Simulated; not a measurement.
# N2 on ZnSe (110), part 2 of 4

The task, for ZnSe: prepare the clean (110) slab, then find where and how strongly N2 adsorbs.

DFT PBEsol, scalar-relativistic, plane waves, PAW.

## (4) N2 at the top (Se) site

input.yaml reads:

```yaml
crystal:
  lattice:
    - [3.9832742437, 0.0, 0.0]
    - [0.0, 5.633200458, 0.0]
    - [0.0, 0.0, 26.0749113655]
  atoms:
    - { symbol: Zn, position: [0.5, 0.5, 0.3259838502] }
    - { symbol: Se, position: [0.0, 0.25, 0.3259838502] }
    - { symbol: Zn, position: [0.0, 0.0, 0.4023652075] }
    - { symbol: Se, position: [0.5, 0.75, 0.4023652075] }
    - { symbol: Zn, position: [0.5, 0.5034038436, 0.4822279699] }
    - { symbol: Se, position: [0.0, 0.2539503974, 0.4787582149] }
    - { symbol: Zn, position: [0.0, -0.0701196493, 0.5369375377] }
    - { symbol: Se, position: [0.5, 0.7298854975, 0.5611391137] }
    - { symbol: "N", position: [0.5, 0.7298854975, 0.6424433211] }
    - { symbol: "N", position: [0.5, 0.7298854975, 0.6846294664] }
basis:
  ecutwfc: 420
kpoints:
  mp_grid: { grid: [7, 5, 1] }
hamiltonian:
  xc: pbesol
scf:
  occupations: { method: gaussian, width: 0.05 }
output:
  forces: true
  eigenvalues: true
relax:
  adjacent_minimum: "off"
  f_tol: 0.03
  max_steps: 70
  constraints: [{ sites: [0, 1, 2, 3] }]
efield:
  axis: 3
  dipole_correction: true
  ramp_width: 0.04
```

On the command line:

```bash
$ dft run input.yaml --threads 4 --pin off --max-ram 10240MiB --backend cpu --events-out ev --progress --plain --runs-dir out
```

Log:

```text
Warning: RAYON_NUM_THREADS=4 ignored (pool sized by the plan → 4); use --threads N
Engine: dft, x86_64-unknown-linux-gnu
Pseudopotentials: kind: paw
Pseudopotential: Zn, paw, valence charge 12, recommended cutoff 420 eV (normal), Zn.paw
Pseudopotential: Se, paw, valence charge 16, recommended cutoff 420 eV (normal), Se.paw
Pseudopotential: N, paw, valence charge 5, recommended cutoff 420 eV (normal), N.paw
Functional definition: PBEsol
  exchange = pbesol_x
  correlation = pbesol_c
Crystal: 10 atoms, lattice volume = 585.084 Å³
Basis set: ecut = 420 eV, 11489 PW (Γ), exchange–correlation on 54×80×360 points (8 copies of the dense FFT grid, shifted against one another)
Bands: 74, of which v1, the nominal top of the filled ones, is band 61 counted from 1 (60 counted from 0)
Symmetry: 2 space group operations
Space group: Pm (ITA 6), of the structure as read, at distance tolerance 8.4e-5 Å
k-points: 12 of 35 (time reversal used)
Non-local potential: Zn, projectors of the file, l = 0: 2, l = 1: 2, l = 2: 3, l = 3: 1
Non-local potential: Se, projectors of the file, l = 0: 2, l = 1: 2, l = 2: 3, l = 3: 1
Non-local potential: N, projectors of the file, l = 0: 2, l = 1: 2, l = 2: 1
PAW form: soft (Blöchl's): semilocal exchange-correlation on the pseudo side does not see the compensation charge
PAW frozen core: Zn, regenerated for the run's functional, and the local potential with it (the file was generated under x = pbe(κ = 0.804, μ = 0.2195149727645171), c = pbe(β = 0.06672455060314922))
PAW frozen core: Se, regenerated for the run's functional, and the local potential with it (the file was generated under x = pbe(κ = 0.804, μ = 0.2195149727645171), c = pbe(β = 0.06672455060314922))
PAW frozen core: N, regenerated for the run's functional, and the local potential with it (the file was generated under x = pbe(κ = 0.804, μ = 0.2195149727645171), c = pbe(β = 0.06672455060314922))
PAW one-centre angular grid: Zn, 590 points (default); XC on 64 Gauss nodes
PAW one-centre angular grid: Se, 590 points (default); XC on 64 Gauss nodes
PAW one-centre angular grid: N, 110 points (default); XC on 64 Gauss nodes
Initial density: superposition of atomic densities (neutral atoms: chi_scale 0, normalization atom), corrected by the library's trained network
Initial wavefunctions: pseudopotential atomic-orbital guess
Functional: x = pbesol(κ = 0.804, μ = 0.12345679012345678), c = pbesol(β = 0.046)
SCF iter   1: F=—  HF=-35579.291621 eV  |F-HF|=—  |Δ(HF+E_count)|=         —  Δρ=5.52e-3  dr2=9.85e-1  ethr=1.77e-3  p=-0.276 e·Å  D=-8.53e-2 V/Å  ΔV_dip=2.22 eV  dr2_dipole=3.56e-1  V_vac-E_F(+/−)=6.47/4.24 eV  ⟨swp⟩=9.3  Hψ=4113  notcnv=0  defer=34
efield: sawtooth ramp at fractional position 0.9853 (placed from the atoms, in the widest stretch of the axis that holds none; the zero of the levels goes with the place), width 0.0400; the density the first Hamiltonian is built on has a dipole p = -0.276 e·Å; the dipole correction subtracts the counter field D = -8.53e-2 V/Å, which shifts the + side's vacuum level by +2.22 eV against the − side's; the planar-averaged density in the ramp window peaks in size at 1.5e-5 e/Å³
preconditioner: auto → Resta (q_TF=auto, 2.101 Å⁻¹)  ε∞=2.7  [insulator: Δε(μ)=1.198 eV  Ē_g=10.774 eV  σ=0.050 eV  W_gap=1.00  n_scr=96 (ndim 8)  ℏωp=13.9 eV  f_vac=0.624  D(μ)=0.00/eV (n_scr^D=0)  ε∞_Penn≈2.7  vacuum switching on, ρ_ref=8.4e-3 e/Å³]
SCF iter   2: F=—  HF=-35579.060652 eV  |F-HF|=—  |Δ(HF+E_count)|=   2.31e-1  Δρ=6.43e-3  dr2=4.95e-1  ethr=8.07e-4  p=0.135 e·Å  D=4.16e-2 V/Å  ΔV_dip=-1.08 eV  dr2_dipole=1.19e-1  V_vac-E_F(+/−)=3.88/4.96 eV  ⟨swp⟩=3.2  Hψ=1640  notcnv=0  defer=98
SCF iter   3: F=—  HF=-35578.984720 eV  |F-HF|=—  |Δ(HF+E_count)|=   7.59e-2  Δρ=1.70e-3  dr2=3.44e-2  ethr=4.06e-4  p=0.013 e·Å  D=3.89e-3 V/Å  ΔV_dip=-0.10 eV  dr2_dipole=8.07e-3  V_vac-E_F(+/−)=4.47/4.58 eV  ⟨swp⟩=2.3  Hψ=1595  notcnv=0  defer=93
SCF iter   4: F=—  HF=-35578.977617 eV  |F-HF|=—  |Δ(HF+E_count)|=   7.10e-3  Δρ=8.48e-4  dr2=4.23e-3  ethr=2.82e-5  p=0.086 e·Å  D=2.65e-2 V/Å  ΔV_dip=-0.69 eV  dr2_dipole=3.75e-5  V_vac-E_F(+/−)=3.93/4.62 eV  ⟨swp⟩=2.1  Hψ=1534  notcnv=0  defer=99
SCF iter   5: F=—  HF=-35578.980056 eV  |F-HF|=—  |Δ(HF+E_count)|=   2.44e-3  Δρ=4.11e-4  dr2=1.20e-3  ethr=3.46e-6  p=0.095 e·Å  D=2.92e-2 V/Å  ΔV_dip=-0.76 eV  dr2_dipole=2.30e-5  V_vac-E_F(+/−)=3.84/4.60 eV  ⟨swp⟩=2.0  Hψ=1319  notcnv=0  defer=99
SCF iter   6: F=—  HF=-35578.980497 eV  |F-HF|=—  |Δ(HF+E_count)|=   4.41e-4  Δρ=1.53e-4  dr2=1.94e-4  ethr=9.80e-7  p=0.095 e·Å  D=2.93e-2 V/Å  ΔV_dip=-0.77 eV  dr2_dipole=5.18e-6  V_vac-E_F(+/−)=3.82/4.58 eV  ⟨swp⟩=2.0  Hψ=1280  notcnv=0  defer=99
SCF iter   7: F=—  HF=-35578.980659 eV  |F-HF|=—  |Δ(HF+E_count)|=   1.62e-4  Δρ=6.12e-5  dr2=2.51e-5  ethr=1.59e-7  p=0.096 e·Å  D=2.96e-2 V/Å  ΔV_dip=-0.77 eV  dr2_dipole=2.97e-7  V_vac-E_F(+/−)=3.82/4.59 eV  ⟨swp⟩=2.0  Hψ=1304  notcnv=0  defer=99
SCF iter   8: F=-35578.980683 eV  HF=-35578.980679 eV  |F-HF|=3.98e-6  |Δ(HF+E_count)|=   2.06e-5  Δρ=2.25e-5  dr2=3.04e-6  ethr=1.84e-8  p=0.095 e·Å  D=2.95e-2 V/Å  ΔV_dip=-0.77 eV  dr2_dipole=1.19e-8  V_vac-E_F(+/−)=3.81/4.58 eV  ⟨swp⟩=17.1  Hψ=4843  notcnv=0
SCF 1 converged in 8 iterations: F = -35578.980683 eV  dr2 = 3.04e-6
relax step   1: F+E_penalty+E_count = -35578.98068322 eV  Δ(F+E_penalty+E_count) = +0.000e0 eV  max|allowed force component| = 4.724e0 eV/Å  Δτ_max = 0.0000 Å  (8 SCF iters, dr2 threshold 2.25e-5 eV, accepted)
[... from here on, the SCF cycles and remarks between the steps are left out ...]
relax step   2: F+E_penalty+E_count = -35580.17316019 eV  Δ(F+E_penalty+E_count) = -1.192e0 eV  max|allowed force component| = 2.624e0 eV/Å  Δτ_max = 0.1946 Å  (7 SCF iters, dr2 threshold 1.00e-4 eV, accepted)
relax step   3: F+E_penalty+E_count = -35580.65525931 eV  Δ(F+E_penalty+E_count) = -4.821e-1 eV  max|allowed force component| = 1.221e0 eV/Å  Δτ_max = 0.1948 Å  (6 SCF iters, dr2 threshold 1.00e-4 eV, accepted)
relax step   4: F+E_penalty+E_count = -35580.79997319 eV  Δ(F+E_penalty+E_count) = -1.447e-1 eV  max|allowed force component| = 3.069e0 eV/Å  Δτ_max = 0.1949 Å  (6 SCF iters, dr2 threshold 1.00e-4 eV, accepted)
relax step   5: F+E_penalty+E_count = -35580.92814845 eV  Δ(F+E_penalty+E_count) = -1.282e-1 eV  max|allowed force component| = 2.013e0 eV/Å  Δτ_max = 0.2000 Å  (6 SCF iters, dr2 threshold 1.00e-4 eV, accepted)
relax step   6: F+E_penalty+E_count = -35581.01213683 eV  Δ(F+E_penalty+E_count) = -8.399e-2 eV  max|allowed force component| = 6.620e-1 eV/Å  Δτ_max = 0.1971 Å  (6 SCF iters, dr2 threshold 1.00e-4 eV, accepted)
relax step   7: F+E_penalty+E_count = -35581.05504330 eV  Δ(F+E_penalty+E_count) = -4.291e-2 eV  max|allowed force component| = 4.447e-1 eV/Å  Δτ_max = 0.2000 Å  (5 SCF iters, dr2 threshold 4.74e-5 eV, accepted)
relax step   8: F+E_penalty+E_count = -35581.07866098 eV  Δ(F+E_penalty+E_count) = -2.362e-2 eV  max|allowed force component| = 2.084e-1 eV/Å  Δτ_max = 0.2000 Å  (6 SCF iters, dr2 threshold 2.14e-5 eV, accepted)
relax step   9: F+E_penalty+E_count = -35581.08863563 eV  Δ(F+E_penalty+E_count) = -9.975e-3 eV  max|allowed force component| = 1.553e-1 eV/Å  Δτ_max = 0.2000 Å  (8 SCF iters, dr2 threshold 9.54e-6 eV, accepted)
relax step  10: F+E_penalty+E_count = -35581.09136817 eV  Δ(F+E_penalty+E_count) = -2.733e-3 eV  max|allowed force component| = 1.210e-2 eV/Å  Δτ_max = 0.1013 Å  (6 SCF iters, dr2 threshold 5.29e-6 eV, accepted)
relax step  11: F+E_penalty+E_count = -35581.09137010 eV  Δ(F+E_penalty+E_count) = -1.929e-6 eV  max|allowed force component| = 1.231e-2 eV/Å  Δτ_max = 0.0000 Å  (3 SCF iters, accepted)
relax step  12: F+E_penalty+E_count = -35580.99976230 eV  Δ(F+E_penalty+E_count) = +9.161e-2 eV  max|allowed force component| = 4.237e0 eV/Å  Δτ_max = 0.1966 Å  (10 SCF iters, rejected (line search))
relax step  13: F+E_penalty+E_count = -35581.08592198 eV  Δ(F+E_penalty+E_count) = +5.448e-3 eV  max|allowed force component| = 1.079e0 eV/Å  Δτ_max = 0.0937 Å  (8 SCF iters, rejected (line search))
relax step  14: F+E_penalty+E_count = -35581.09184144 eV  Δ(F+E_penalty+E_count) = -4.713e-4 eV  max|allowed force component| = 3.325e-2 eV/Å  Δτ_max = 0.0455 Å  (7 SCF iters, accepted)
relax step  15: F+E_penalty+E_count = -35581.09209957 eV  Δ(F+E_penalty+E_count) = -2.581e-4 eV  max|allowed force component| = 1.549e-1 eV/Å  Δτ_max = 0.0695 Å  (7 SCF iters, dr2 threshold 1.11e-6 eV, accepted)
relax step  16: F+E_penalty+E_count = -35581.09215866 eV  Δ(F+E_penalty+E_count) = -5.909e-5 eV  max|allowed force component| = 4.088e-2 eV/Å  Δτ_max = 0.0292 Å  (5 SCF iters, dr2 threshold 2.40e-5 eV, accepted)
relax step  17: F+E_penalty+E_count = -35581.09242048 eV  Δ(F+E_penalty+E_count) = -2.618e-4 eV  max|allowed force component| = 4.692e-3 eV/Å  Δτ_max = 0.0176 Å  (6 SCF iters, accepted)
relax step  18: F+E_penalty+E_count = -35581.09253382 eV  Δ(F+E_penalty+E_count) = -1.133e-4 eV  max|allowed force component| = 5.188e-2 eV/Å  Δτ_max = 0.0541 Å  (7 SCF iters, accepted)
relax step  19: F+E_penalty+E_count = -35581.09259030 eV  Δ(F+E_penalty+E_count) = -5.647e-5 eV  max|allowed force component| = 3.937e-2 eV/Å  Δτ_max = 0.0453 Å  (7 SCF iters, accepted)
relax step  20: F+E_penalty+E_count = -35581.09260878 eV  Δ(F+E_penalty+E_count) = -1.848e-5 eV  max|allowed force component| = 9.113e-3 eV/Å  Δτ_max = 0.0238 Å  (7 SCF iters, accepted)
SCF converged after 7 iterations
Free energy (F): -35581.092609 eV
Harris-Foulkes:  -35581.092609 eV  (|F-HF|=8.81e-9)
Internal energy: -35581.092609 eV  (E = F + TS)
E sigma→0 (E₀):  -35581.092609 eV
Fermi energy:    -0.660532 eV
Dipole field:    D = -0.014321 V/Å  (p = -0.046304 e·Å, saw-weighted, corrected)
Work function:   Φ+ = 4.9232 eV   Φ− = 4.5498 eV
Levels:          The Fermi level and band energies are counted from a zero that moves with the ramp; work functions are not
--- Per-component energies (eV) ---
  E_band       = -2536.526824
  E_kinetic    = 1247.883944
  E_local      = -122857.849338  (includes V_loc(G=0)·N_el)
  E_nonlocal   = 187.514408
  E_hartree    = 60191.901807
  E_xc         = -1066.966549
  E_vxc        = -743.130867  (∫ρ·V_xc dr)
  E_paw        = -14880.649651  (= ΣΔE_a)
  E_vpaw       = -752.807345  (= ΣTr[D̂ρ^β])
  E_aug_tail   = -0.003608  (compensation charges beyond the density's cutoff)
  E_efield     = 0.000332  (sawtooth field / dipole correction)
  E_vefield    = -1.930845  (∫n·V_field dr)
  E_ewald      = 41589.796629
  E_core_change = 7.279419  (= ΣΔE_core)
  E_smearing   = -0.000000  (= −TS)
  E_closure    = 0.000000  (closes the sum)
  Σ components = -35581.092609   (vs F -35581.092609, Δ=0.00e0)
--- Forces (eV/Å), atoms counted from 1 ---
  atom   1  Zn     0.00000000    -1.04313094     1.07899697
  atom   2  Se     0.00000000     0.51577598    -0.87988697
  atom   3  Zn     0.00000000     0.26846278    -0.05717932
  atom   4  Se     0.00000000     0.25801639    -0.14143615
  atom   5  Zn     0.00000000     0.00047575    -0.00038004
  atom   6  Se     0.00000000    -0.00028163    -0.00004047
  atom   7  Zn     0.00000000    -0.00031023     0.00010408
  atom   8  Se     0.00000000     0.00027655     0.00007889
  atom   9  N      0.00000000    -0.00837829     0.00639115
  atom  10  N      0.00000000     0.00911261    -0.00661392
  max |Σ_I F_I| component: 3.42e-5 eV/Å
--- Band table (eV; the first three rows and the last of 12) ---
  k-point 0: bands = ["-48.3513", "-48.3467", "-48.3442", "-48.3426", "-48.3423", "-48.3358", "-48.3292", "-48.3249", "-48.3149", "-48.3112", "-47.9922", "-47.9842", "-47.9541", "-47.9301", "-47.9243", "-47.7950", "-47.7939", "-47.7053", "-47.6896", "-47.6654", "-23.9243", "-14.5203", "-13.9520", "-13.5347", "-13.2273", "-9.2211", "-8.0450", "-8.0241", "-7.9101", "-7.8795", "-7.8794", "-7.8472", "-7.8079", "-7.8046", "-7.7823", "-7.7206", "-7.6840", "-7.6513", "-7.6490", "-7.6305", "-7.6054", "-7.5733", "-7.5332", "-7.5129", "-7.4666", "-7.4188", "-7.3555", "-7.2893", "-6.0718", "-5.9667", "-5.3020", "-4.7353", "-3.9874", "-3.3345", "-3.2768", "-3.1831", "-2.5521", "-2.0344", "-1.7029", "-1.6351", "-1.3630", "0.0419", "1.3652", "1.7965", "2.1032", "2.4596", "2.5176", "2.7477", "3.1490", "3.6958", "3.8548", "4.2970", "4.5164", "4.6356"]
[... 3 lines left out ...]
--- Relaxed structure (20 steps of the walk, 18 accepted, 0 SCFs on fresh bases) ---
  F+E_penalty+E_count = -35581.09260878 eV   max|allowed force component| = 9.113e-3 eV/Å
  atoms:
    - { symbol: Zn, position: [0.5, 0.5, 0.3259838501999999] }
    - { symbol: Se, position: [0.0, 0.25, 0.3259838501999999] }
    - { symbol: Zn, position: [0.0, 0.0, 0.40236520749999993] }
    - { symbol: Se, position: [0.5, 0.75, 0.40236520749999993] }
    - { symbol: Zn, position: [0.5, 0.5029149151421, 0.48204308689242426] }
    - { symbol: Se, position: [0.0, 0.25405269364265964, 0.47873657471921827] }
    - { symbol: Zn, position: [0.0, -0.07052394876703895, 0.5369285830324759] }
    - { symbol: Se, position: [0.5, 0.7294568460927487, 0.5610260694556309] }
    - { symbol: N, position: [0.5, 0.8487169943803022, 0.708994526639264] }
    - { symbol: N, position: [0.5, 0.6929326640592829, 0.7344384106671734] }
```

Run time: 2.9 min. Hardware: 4 threads of Intel Xeon Platinum 8488C (Sapphire Rapids), shared host; peak memory 1.5 GiB.

The steps of the relaxation:

```
step  E - E(step 1) (eV/cell)  largest force component (eV/Å)
   1                   0.0000                          4.7236
   2                  -1.1925                          2.6238
   3                  -1.6746                          1.2207
   4                  -1.8193                          3.0687
   5                  -1.9475                          2.0130
   6                  -2.0315                          0.6620
   7                  -2.0744                          0.4447
   8                  -2.0980                          0.2084
   9                  -2.1080                          0.1553
  10                  -2.1107                          0.0121
  11                  -2.1107                          0.0123
  12                  -2.0191                          4.2368
  13                  -2.1052                          1.0789
  14                  -2.1112                          0.0332
  15                  -2.1114                          0.1549
  16                  -2.1115                          0.0409
  17                  -2.1117                          0.0047
  18                  -2.1119                          0.0519
  19                  -2.1119                          0.0394
  20                  -2.1119                          0.0091
```

Step 1 is the start. Steps 12, 13 were tried and not accepted.

Read from this run: gap on the mesh 1.40 eV; ionisation potential 5.63 eV (top face), 5.25 eV (bottom face); electron affinity 4.22 eV (top face), 3.85 eV (bottom face); dipole along +c -0.046 e·Å per cell.

[end of part 2 of 4]
